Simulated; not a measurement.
**AlHBr (quartet): PBE, BLYP, r2SCAN, B97M-V, PBE0, B3LYP over vertical spin and charge gaps, def2-QZVPP**

How well do these functionals follow the top wave-function level for AlHBr (quartet) over vertical spin and charge gaps?

Program: an electronic-structure code, Gaussian basis. Level of theory: def2-QZVPP, all electrons in the functionals. These are calculated values, not measurements.

Plan: PBE, BLYP, r2SCAN, B97M-V, PBE0, B3LYP, at charge 0, quartet; charge 0, doublet; charge 0, sextet; charge 1, triplet; charge 1, quintet.

10 further runs of the same task are left out: 10 set aside as unsound or not needed. Runs told in other sessions of the task aren't counted.

## (1) The geometry

The geometry is a PBE0/def2-TZVP stationary point (not a proven minimum). No spin-orbit coupling is included. The filled d shell of Br may be among the frozen orbitals whatever the setting's name suggests.

3 atoms, charge 0, spin multiplicity 4.

Atoms are counted from 1 here; the program's logs count them from 0.

Bond lengths: Al1–Br2 2.378 Å, Al1–H3 1.768 Å. Angles: Br2–Al1–H3 62.5°.

No dispersion term is added; B97M-V holds VV10 nonlocal correlation. B3LYP takes the VWN-RPA correlation.

The geometry shown and the zero of energy belong to the point charge 0, quartet. The yardstick, RCCSD(T), and other wave-function levels (R restricted, U unrestricted, valence and pair active spaces) come from earlier runs.

## (2) PBE, charge 0, quartet

in.yaml reads:

```yaml
crystal:
  periodic: [false, false, false]
  atoms:
    - {symbol: Al, position_ang: [0.000000, -0.062599, 1.767363]}
    - {symbol: Br, position_ang: [0.000000, 0.001866, -0.609344]}
    - {symbol: H, position_ang: [0.000000, 1.527796, 0.994950]}
basis:
  gaussian: {orbitals: "def2-QZVPP.json"}
magnetization: {spin_polarized: true, initial_magnetization: 3}
hamiltonian: {xc: {name: PBE}}
output: {orbitals: {seedname: orbitals}}
```

On the command line:

```console
$ dft run in.yaml --threads 1 --pin off --events-out ev --progress --plain --max-ram 2393MiB
```

Log, cut to the lines that bear on the results:

```text
Functional definition: PBE
  name "PBE"
  cite "Perdew, Burke & Ernzerhof, Phys. Rev. Lett. 77, 3865 (1996) doi:10.1103/PhysRevLett.77.3865"
  parent pbe
[...]
885 factors; their error is unknown
[...]
mean field -76643.54933813 eV, -2816.5984873127 hartree, gradient 4.6e-6 eV, S^2 3.752849; 3 other end points of the search recorded, 0 dependent functions left out
reference -76643.54938118 eV, -2816.5984888946 hartree; 26, 23 occupied and 163, 166 virtual orbitals, 885 factors
Total energy: -76643.54938118 eV, -2816.5984888946 hartree
```

Run time: 14 s. Hardware: 1 thread of Arm Neoverse V2, shared host; peak memory 0.38 GiB.

From the report: ⟨S²⟩ of the determinant 3.753 (pure quartet: 3.75).

## (3) PBE, charge 0, doublet

Changes to in.yaml since step 2:

```diff
@@ -8,3 +8,3 @@
   gaussian: {orbitals: "def2-QZVPP.json"}
-magnetization: {spin_polarized: true, initial_magnetization: 3}
+magnetization: {spin_polarized: true, initial_magnetization: 1}
 hamiltonian: {xc: {name: PBE}}
```

Same command.

Log, cut to the lines that bear on the results:

```text
Functional definition: PBE
  name "PBE"
  cite "Perdew, Burke & Ernzerhof, Phys. Rev. Lett. 77, 3865 (1996) doi:10.1103/PhysRevLett.77.3865"
  parent pbe
[...]
885 factors; their error is unknown
[...]
mean field -76646.44841460 eV, -2816.7050264080 hartree, gradient 4.3e-5 eV, S^2 0.759981; 0 other end points of the search recorded, 0 dependent functions left out
reference -76646.44845068 eV, -2816.7050277339 hartree; 25, 24 occupied and 164, 165 virtual orbitals, 885 factors
Total energy: -76646.44845068 eV, -2816.7050277339 hartree
```

It took 7 s on 1 thread of Arm Neoverse V2, shared host.

From the report: ⟨S²⟩ of the determinant 0.760 (pure doublet: 0.75).

From charge 0, quartet: -2.899 eV.

## (4) PBE, charge 0, sextet

Changes to in.yaml since step 3:

```diff
@@ -8,3 +8,3 @@
   gaussian: {orbitals: "def2-QZVPP.json"}
-magnetization: {spin_polarized: true, initial_magnetization: 1}
+magnetization: {spin_polarized: true, initial_magnetization: 5}
 hamiltonian: {xc: {name: PBE}}
```

The command is unchanged.

Log, cut to the lines that bear on the results:

```text
Functional definition: PBE
  name "PBE"
  cite "Perdew, Burke & Ernzerhof, Phys. Rev. Lett. 77, 3865 (1996) doi:10.1103/PhysRevLett.77.3865"
  parent pbe
[...]
885 factors; their error is unknown
[...]
mean field -76637.02148569 eV, -2816.3585931601 hartree, gradient 1.6e-5 eV, S^2 8.753864; 4 other end points of the search recorded, 0 dependent functions left out
reference -76637.02152624 eV, -2816.3585946504 hartree; 27, 22 occupied and 162, 167 virtual orbitals, 885 factors
Total energy: -76637.02152624 eV, -2816.3585946504 hartree
```

It took 17 s on 1 thread of Arm Neoverse V2, shared host; peak memory 0.43 GiB.

From the report: ⟨S²⟩ of the determinant 8.754 (pure sextet: 8.75).

From charge 0, quartet: +6.528 eV.

## (5) PBE, charge 1, triplet

Changes to in.yaml since step 4:

```diff
@@ -8,3 +8,4 @@
   gaussian: {orbitals: "def2-QZVPP.json"}
-magnetization: {spin_polarized: true, initial_magnetization: 5}
+total_charge: 1
+magnetization: {spin_polarized: true, initial_magnetization: 2}
 hamiltonian: {xc: {name: PBE}}
```

Launched as before.

Log, cut to the lines that bear on the results:

```text
Functional definition: PBE
  name "PBE"
  cite "Perdew, Burke & Ernzerhof, Phys. Rev. Lett. 77, 3865 (1996) doi:10.1103/PhysRevLett.77.3865"
  parent pbe
[...]
885 factors; their error is unknown
[...]
mean field -76637.35215207 eV, -2816.3707449254 hartree, gradient 2.3e-5 eV, S^2 2.004021; 4 other end points of the search recorded, 0 dependent functions left out
reference -76637.35219147 eV, -2816.3707463734 hartree; 25, 23 occupied and 164, 166 virtual orbitals, 885 factors
Total energy: -76637.35219147 eV, -2816.3707463734 hartree
```

Wall time 18 s (1 thread of Arm Neoverse V2, shared host); peak memory 0.38 GiB.

From the report: ⟨S²⟩ of the determinant 2.004 (pure triplet: 2.00).

From charge 0, quartet: +6.197 eV.

## (6) PBE, charge 1, quintet

Changes to in.yaml since step 5:

```diff
@@ -9,3 +9,3 @@
 total_charge: 1
-magnetization: {spin_polarized: true, initial_magnetization: 2}
+magnetization: {spin_polarized: true, initial_magnetization: 4}
 hamiltonian: {xc: {name: PBE}}
```

The command is unchanged.

Log, cut to the lines that bear on the results:

```text
Functional definition: PBE
  name "PBE"
  cite "Perdew, Burke & Ernzerhof, Phys. Rev. Lett. 77, 3865 (1996) doi:10.1103/PhysRevLett.77.3865"
  parent pbe
[...]
885 factors; their error is unknown
[...]
mean field -76632.29539364 eV, -2816.1849124808 hartree, gradient 1.3e-5 eV, S^2 6.004021; 4 other end points of the search recorded, 0 dependent functions left out
reference -76632.29544367 eV, -2816.1849143192 hartree; 26, 22 occupied and 163, 167 virtual orbitals, 885 factors
Total energy: -76632.29544367 eV, -2816.1849143192 hartree
```

It took 17 s on 1 thread of Arm Neoverse V2, shared host; peak memory 0.4 GiB.

From the report: ⟨S²⟩ of the determinant 6.004 (pure quintet: 6.00).

From charge 0, quartet: +11.254 eV.

## (7) BLYP, charge 0, quartet

Changes to in.yaml since step 6:

```diff
@@ -8,5 +8,3 @@
   gaussian: {orbitals: "def2-QZVPP.json"}
-total_charge: 1
-magnetization: {spin_polarized: true, initial_magnetization: 4}
-hamiltonian: {xc: {name: PBE}}
-output: {orbitals: {seedname: orbitals}}
+magnetization: {spin_polarized: true, initial_magnetization: 3}
+hamiltonian: {xc: {name: BLYP}}
```

Same command.

Log, cut to the lines that bear on the results:

```text
Functional definition: BLYP
  name "BLYP"
  cite "Becke, Phys. Rev. A 38, 3098 (1988) doi:10.1103/PhysRevA.38.3098"
  cite "Lee, Yang & Parr, Phys. Rev. B 37, 785 (1988) doi:10.1103/PhysRevB.37.785"
[...]
885 factors; their error is unknown
[...]
mean field -76658.46798600 eV, -2817.1467375097 hartree, gradient 2.1e-5 eV, S^2 3.753080; 3 other end points of the search recorded, 0 dependent functions left out
reference -76658.46825485 eV, -2817.1467473896 hartree; 26, 23 occupied and 163, 166 virtual orbitals, 885 factors
Total energy: -76658.46825485 eV, -2817.1467473896 hartree
```

Wall time 14 s (1 thread of Arm Neoverse V2, shared host); peak memory 0.38 GiB.

From the report: ⟨S²⟩ of the determinant 3.753 (pure quartet: 3.75).

## (8) BLYP, charge 0, doublet

Changes to in.yaml since step 7:

```diff
@@ -8,3 +8,3 @@
   gaussian: {orbitals: "def2-QZVPP.json"}
-magnetization: {spin_polarized: true, initial_magnetization: 3}
+magnetization: {spin_polarized: true, initial_magnetization: 1}
 hamiltonian: {xc: {name: BLYP}}
```

Same command.

Log, cut to the lines that bear on the results:

```text
Functional definition: BLYP
  name "BLYP"
  cite "Becke, Phys. Rev. A 38, 3098 (1988) doi:10.1103/PhysRevA.38.3098"
  cite "Lee, Yang & Parr, Phys. Rev. B 37, 785 (1988) doi:10.1103/PhysRevB.37.785"
[...]
885 factors; their error is unknown
[...]
mean field -76661.59178336 eV, -2817.2615349453 hartree, gradient 2.4e-5 eV, S^2 0.758053; 0 other end points of the search recorded, 0 dependent functions left out
reference -76661.59205154 eV, -2817.2615448008 hartree; 25, 24 occupied and 164, 165 virtual orbitals, 885 factors
Total energy: -76661.59205154 eV, -2817.2615448008 hartree
```

It took 8 s on 1 thread of Arm Neoverse V2, shared host.

From the report: ⟨S²⟩ of the determinant 0.758 (pure doublet: 0.75).

From charge 0, quartet: -3.124 eV.

## (9) BLYP, charge 0, sextet

Changes to in.yaml since step 8:

```diff
@@ -8,3 +8,3 @@
   gaussian: {orbitals: "def2-QZVPP.json"}
-magnetization: {spin_polarized: true, initial_magnetization: 1}
+magnetization: {spin_polarized: true, initial_magnetization: 5}
 hamiltonian: {xc: {name: BLYP}}
```

Launched as before.

Log, cut to the lines that bear on the results:

```text
Functional definition: BLYP
  name "BLYP"
  cite "Becke, Phys. Rev. A 38, 3098 (1988) doi:10.1103/PhysRevA.38.3098"
  cite "Lee, Yang & Parr, Phys. Rev. B 37, 785 (1988) doi:10.1103/PhysRevB.37.785"
[...]
885 factors; their error is unknown
[...]
mean field -76651.72877910 eV, -2816.8990762242 hartree, gradient 3.9e-6 eV, S^2 8.753350; 4 other end points of the search recorded, 0 dependent functions left out
reference -76651.72903622 eV, -2816.8990856730 hartree; 27, 22 occupied and 162, 167 virtual orbitals, 885 factors
Total energy: -76651.72903622 eV, -2816.8990856730 hartree
```

Run time: 19 s. Hardware: 1 thread of Arm Neoverse V2, shared host; peak memory 0.43 GiB.

From the report: ⟨S²⟩ of the determinant 8.753 (pure sextet: 8.75).

From charge 0, quartet: +6.739 eV.

## (10) BLYP, charge 1, triplet

Changes to in.yaml since step 9:

```diff
@@ -8,3 +8,4 @@
   gaussian: {orbitals: "def2-QZVPP.json"}
-magnetization: {spin_polarized: true, initial_magnetization: 5}
+total_charge: 1
+magnetization: {spin_polarized: true, initial_magnetization: 2}
 hamiltonian: {xc: {name: BLYP}}
```

Launched as before.

Log, cut to the lines that bear on the results:

```text
Functional definition: BLYP
  name "BLYP"
  cite "Becke, Phys. Rev. A 38, 3098 (1988) doi:10.1103/PhysRevA.38.3098"
  cite "Lee, Yang & Parr, Phys. Rev. B 37, 785 (1988) doi:10.1103/PhysRevB.37.785"
[...]
885 factors; their error is unknown
[...]
mean field -76652.56154693 eV, -2816.9296798773 hartree, gradient 1.3e-5 eV, S^2 2.003978; 4 other end points of the search recorded, 0 dependent functions left out
reference -76652.56182254 eV, -2816.9296900060 hartree; 25, 23 occupied and 164, 166 virtual orbitals, 885 factors
Total energy: -76652.56182254 eV, -2816.9296900060 hartree
```

Wall time 20 s (1 thread of Arm Neoverse V2, shared host); peak memory 0.38 GiB.

From the report: ⟨S²⟩ of the determinant 2.004 (pure triplet: 2.00).

From charge 0, quartet: +5.906 eV.

## (11) BLYP, charge 1, quintet

Changes to in.yaml since step 10:

```diff
@@ -9,3 +9,3 @@
 total_charge: 1
-magnetization: {spin_polarized: true, initial_magnetization: 2}
+magnetization: {spin_polarized: true, initial_magnetization: 4}
 hamiltonian: {xc: {name: BLYP}}
```

The command is unchanged.

Log, cut to the lines that bear on the results:

```text
Functional definition: BLYP
  name "BLYP"
  cite "Becke, Phys. Rev. A 38, 3098 (1988) doi:10.1103/PhysRevA.38.3098"
  cite "Lee, Yang & Parr, Phys. Rev. B 37, 785 (1988) doi:10.1103/PhysRevB.37.785"
[...]
885 factors; their error is unknown
[...]
mean field -76647.29346094 eV, -2816.7360812879 hartree, gradient 2.1e-5 eV, S^2 6.003583; 4 other end points of the search recorded, 0 dependent functions left out
reference -76647.29375292 eV, -2816.7360920180 hartree; 26, 22 occupied and 163, 167 virtual orbitals, 885 factors
Total energy: -76647.29375292 eV, -2816.7360920180 hartree
```

Wall time 17 s (1 thread of Arm Neoverse V2, shared host); peak memory 0.4 GiB.

From the report: ⟨S²⟩ of the determinant 6.004 (pure quintet: 6.00).

From charge 0, quartet: +11.175 eV.

## (12) r2SCAN, charge 0, quartet

Changes to in.yaml since step 11:

```diff
@@ -8,4 +8,3 @@
   gaussian: {orbitals: "def2-QZVPP.json"}
-total_charge: 1
-magnetization: {spin_polarized: true, initial_magnetization: 4}
-hamiltonian: {xc: {name: BLYP}}
+magnetization: {spin_polarized: true, initial_magnetization: 3}
+hamiltonian: {xc: {name: r2SCAN}}
```

Same command.

Log, cut to the lines that bear on the results:

```text
Functional definition: r2SCAN
  name "r2SCAN"
  cite "Furness, Kaplan, Ning, Perdew & Sun, J. Phys. Chem. Lett. 11, 8208 (2020) doi:10.1021/acs.jpclett.0c02405"
  cite "Furness, Kaplan, Ning, Perdew & Sun, J. Phys. Chem. Lett. 11, 9248 (2020) doi:10.1021/acs.jpclett.0c03077"
  parent r2scan
[...]
885 factors; their error is unknown
[...]
mean field -76656.70288295 eV, -2817.0818711690 hartree, gradient 7.5e-6 eV, S^2 3.756985; 0 other end points of the search recorded, 0 dependent functions left out
reference -76656.70290350 eV, -2817.0818719243 hartree; 26, 23 occupied and 163, 166 virtual orbitals, 885 factors
Total energy: -76656.70290350 eV, -2817.0818719243 hartree
```

Wall time 17 s (1 thread of Arm Neoverse V2, shared host); peak memory 0.27 GiB.

From the report: ⟨S²⟩ of the determinant 3.757 (pure quartet: 3.75).

## (13) r2SCAN, charge 0, doublet

Changes to in.yaml since step 12:

```diff
@@ -8,3 +8,3 @@
   gaussian: {orbitals: "def2-QZVPP.json"}
-magnetization: {spin_polarized: true, initial_magnetization: 3}
+magnetization: {spin_polarized: true, initial_magnetization: 1}
 hamiltonian: {xc: {name: r2SCAN}}
```

Same command.

Log, cut to the lines that bear on the results:

```text
Functional definition: r2SCAN
  name "r2SCAN"
  cite "Furness, Kaplan, Ning, Perdew & Sun, J. Phys. Chem. Lett. 11, 8208 (2020) doi:10.1021/acs.jpclett.0c02405"
  cite "Furness, Kaplan, Ning, Perdew & Sun, J. Phys. Chem. Lett. 11, 9248 (2020) doi:10.1021/acs.jpclett.0c03077"
  parent r2scan
[...]
885 factors; their error is unknown
[...]
mean field -76659.36657117 eV, -2817.1797599054 hartree, gradient 1.1e-5 eV, S^2 0.778105; 0 other end points of the search recorded, 0 dependent functions left out
reference -76659.36658707 eV, -2817.1797604898 hartree; 25, 24 occupied and 164, 165 virtual orbitals, 885 factors
Total energy: -76659.36658707 eV, -2817.1797604898 hartree
```

Run time: 19 s. Hardware: 1 thread of Arm Neoverse V2, shared host; peak memory 0.4 GiB.

From the report: ⟨S²⟩ of the determinant 0.778 (pure doublet: 0.75).

From charge 0, quartet: -2.664 eV.

## (14) r2SCAN, charge 0, sextet

Changes to in.yaml since step 13:

```diff
@@ -8,3 +8,3 @@
   gaussian: {orbitals: "def2-QZVPP.json"}
-magnetization: {spin_polarized: true, initial_magnetization: 1}
+magnetization: {spin_polarized: true, initial_magnetization: 5}
 hamiltonian: {xc: {name: r2SCAN}}
```

Launched as before.

Log, cut to the lines that bear on the results:

```text
Functional definition: r2SCAN
  name "r2SCAN"
  cite "Furness, Kaplan, Ning, Perdew & Sun, J. Phys. Chem. Lett. 11, 8208 (2020) doi:10.1021/acs.jpclett.0c02405"
  cite "Furness, Kaplan, Ning, Perdew & Sun, J. Phys. Chem. Lett. 11, 9248 (2020) doi:10.1021/acs.jpclett.0c03077"
  parent r2scan
[...]
885 factors; their error is unknown
[...]
mean field -76650.21625752 eV, -2816.8434920813 hartree, gradient 9.8e-6 eV, S^2 8.758271; 4 other end points of the search recorded, 0 dependent functions left out
reference -76650.21627829 eV, -2816.8434928446 hartree; 27, 22 occupied and 162, 167 virtual orbitals, 885 factors
Total energy: -76650.21627829 eV, -2816.8434928446 hartree
```

Run time: 69 s. Hardware: 1 thread of Arm Neoverse V2, shared host; peak memory 0.46 GiB.

From the report: ⟨S²⟩ of the determinant 8.758 (pure sextet: 8.75).

From charge 0, quartet: +6.487 eV.

## (15) r2SCAN, charge 1, triplet

Changes to in.yaml since step 14:

```diff
@@ -8,3 +8,4 @@
   gaussian: {orbitals: "def2-QZVPP.json"}
-magnetization: {spin_polarized: true, initial_magnetization: 5}
+total_charge: 1
+magnetization: {spin_polarized: true, initial_magnetization: 2}
 hamiltonian: {xc: {name: r2SCAN}}
```

The command is unchanged.

Log, cut to the lines that bear on the results:

```text
Functional definition: r2SCAN
  name "r2SCAN"
  cite "Furness, Kaplan, Ning, Perdew & Sun, J. Phys. Chem. Lett. 11, 8208 (2020) doi:10.1021/acs.jpclett.0c02405"
  cite "Furness, Kaplan, Ning, Perdew & Sun, J. Phys. Chem. Lett. 11, 9248 (2020) doi:10.1021/acs.jpclett.0c03077"
  parent r2scan
[...]
885 factors; their error is unknown
[...]
mean field -76650.36566249 eV, -2816.8489826125 hartree, gradient 2.8e-5 eV, S^2 2.009594; 0 other end points of the search recorded, 0 dependent functions left out
reference -76650.36567646 eV, -2816.8489831260 hartree; 25, 23 occupied and 164, 166 virtual orbitals, 885 factors
Total energy: -76650.36567646 eV, -2816.8489831260 hartree
```

Run time: 17 s. Hardware: 1 thread of Arm Neoverse V2, shared host; peak memory 0.27 GiB.

From the report: ⟨S²⟩ of the determinant 2.010 (pure triplet: 2.00).

From charge 0, quartet: +6.337 eV.

## (16) r2SCAN, charge 1, quintet

Changes to in.yaml since step 15:

```diff
@@ -9,3 +9,3 @@
 total_charge: 1
-magnetization: {spin_polarized: true, initial_magnetization: 2}
+magnetization: {spin_polarized: true, initial_magnetization: 4}
 hamiltonian: {xc: {name: r2SCAN}}
```

Same command.

Log, cut to the lines that bear on the results:

```text
Functional definition: r2SCAN
  name "r2SCAN"
  cite "Furness, Kaplan, Ning, Perdew & Sun, J. Phys. Chem. Lett. 11, 8208 (2020) doi:10.1021/acs.jpclett.0c02405"
  cite "Furness, Kaplan, Ning, Perdew & Sun, J. Phys. Chem. Lett. 11, 9248 (2020) doi:10.1021/acs.jpclett.0c03077"
  parent r2scan
[...]
885 factors; their error is unknown
[...]
mean field -76645.47963983 eV, -2816.6694245916 hartree, gradient 1.7e-5 eV, S^2 6.008633; 4 other end points of the search recorded, 0 dependent functions left out
reference -76645.47965987 eV, -2816.6694253282 hartree; 26, 22 occupied and 163, 167 virtual orbitals, 885 factors
Total energy: -76645.47965987 eV, -2816.6694253282 hartree
```

It took 39 s on 1 thread of Arm Neoverse V2, shared host; peak memory 0.42 GiB.

From the report: ⟨S²⟩ of the determinant 6.009 (pure quintet: 6.00).

From charge 0, quartet: +11.223 eV.

## (17) B97M-V, charge 0, quartet

Changes to in.yaml since step 16:

```diff
@@ -8,4 +8,3 @@
   gaussian: {orbitals: "def2-QZVPP.json"}
-total_charge: 1
-magnetization: {spin_polarized: true, initial_magnetization: 4}
-hamiltonian: {xc: {name: r2SCAN}}
+magnetization: {spin_polarized: true, initial_magnetization: 3}
+hamiltonian: {xc: {name: B97M-V}}
```

Launched as before.

Log, cut to the lines that bear on the results:

```text
Functional definition: B97M-V
  name "B97M-V"
  cite "Mardirossian & Head-Gordon, J. Chem. Phys. 142, 074111 (2015) doi:10.1063/1.4907719"
  cite "Becke, J. Chem. Phys. 107, 8554 (1997) doi:10.1063/1.475007"
  cite "Vydrov & Van Voorhis, J. Chem. Phys. 133, 244103 (2010) doi:10.1063/1.3521275"
  # Of w^i u^j: cxij and so on, Table III.
[...]
  gx(w, u) = cx00 + cx01*u + cx02*u^2 + (cx10 + cx11*u)*w
[...]
  gos(w, u) = cos00 + cos01*u + cos03*u^3 + cos10*w + cos32*w^3*u^2
[...]
      + integral(e_c_pw_mod_opposite_spin*gos(b97_w_opposite, b97_u_opposite)) + vv10(b, c)
885 factors; their error is unknown
[...]
mean field -76643.17278564 eV, -2816.5846492640 hartree, gradient 6.3e-5 eV, S^2 3.755117; 0 other end points of the search recorded, 0 dependent functions left out
reference -76643.17284756 eV, -2816.5846515395 hartree; 26, 23 occupied and 163, 166 virtual orbitals, 885 factors
Total energy: -76643.17284756 eV, -2816.5846515395 hartree
```

Run time: 29 s. Hardware: 1 thread of Arm Neoverse V2, shared host; peak memory 0.34 GiB.

From the report: ⟨S²⟩ of the determinant 3.755 (pure quartet: 3.75).

## (18) B97M-V, charge 0, doublet

Changes to in.yaml since step 17:

```diff
@@ -8,3 +8,3 @@
   gaussian: {orbitals: "def2-QZVPP.json"}
-magnetization: {spin_polarized: true, initial_magnetization: 3}
+magnetization: {spin_polarized: true, initial_magnetization: 1}
 hamiltonian: {xc: {name: B97M-V}}
```

The command is unchanged.

Log:

```text
Functional definition: B97M-V
  name "B97M-V"
  cite "Mardirossian & Head-Gordon, J. Chem. Phys. 142, 074111 (2015) doi:10.1063/1.4907719"
  cite "Becke, J. Chem. Phys. 107, 8554 (1997) doi:10.1063/1.475007"
  cite "Vydrov & Van Voorhis, J. Chem. Phys. 133, 244103 (2010) doi:10.1063/1.3521275"
  # Of w^i u^j: cxij and so on, Table III.
  parameter cx00 = 1.000
  parameter cx01 = 1.308
  parameter cx02 = 1.901
  parameter cx10 = 0.416
  parameter cx11 = 3.070
  parameter css00 = 1.000
  parameter css02 = -1.855
  parameter css10 = -5.668
  parameter css32 = -20.497
  parameter css42 = -20.364
  parameter cos00 = 1.000
  parameter cos01 = 1.573
  parameter cos03 = -6.298
  parameter cos10 = 2.535
  parameter cos32 = -6.427
  parameter b = 6.0
  parameter c = 0.01
  gx(w, u) = cx00 + cx01*u + cx02*u^2 + (cx10 + cx11*u)*w
  gss(w, u) = css00 + css02*u^2 + css10*w + (css32*w^3 + css42*w^4)*u^2
  gos(w, u) = cos00 + cos01*u + cos03*u^3 + cos10*w + cos32*w^3*u^2
  exchange = spin_sum(e_x_unif_s*gx(b97_w, b97_u_x))
  correlation = spin_sum(e_c_pw_mod_same_spin*gss(b97_w, b97_u_same))
      + integral(e_c_pw_mod_opposite_spin*gos(b97_w_opposite, b97_u_opposite)) + vv10(b, c)
885 factors; their error is unknown
mean field evaluation 1: about -76644.3750 eV, gradient 1.5e1 eV
mean field evaluation 2: about -76638.9639 eV, gradient 3.0e1 eV
mean field evaluation 4: about -76646.1861 eV, gradient 3.3e0 eV
mean field evaluation 8: about -76646.2542 eV, gradient 1.5e-1 eV
mean field evaluation 16: about -76646.2433 eV, gradient 1.4e-4 eV
mean field -76646.24329055 eV, -2816.6974882382 hartree, gradient 4.6e-5 eV, S^2 0.762780; 0 other end points of the search recorded, 0 dependent functions left out
reference -76646.24334311 eV, -2816.6974901696 hartree; 25, 24 occupied and 164, 165 virtual orbitals, 885 factors
Total energy: -76646.24334311 eV, -2816.6974901696 hartree
```

Wall time 32 s (1 thread of Arm Neoverse V2, shared host); peak memory 0.34 GiB.

From the report: ⟨S²⟩ of the determinant 0.763 (pure doublet: 0.75).

From charge 0, quartet: -3.070 eV.

(Continued in part 2 of 2.)
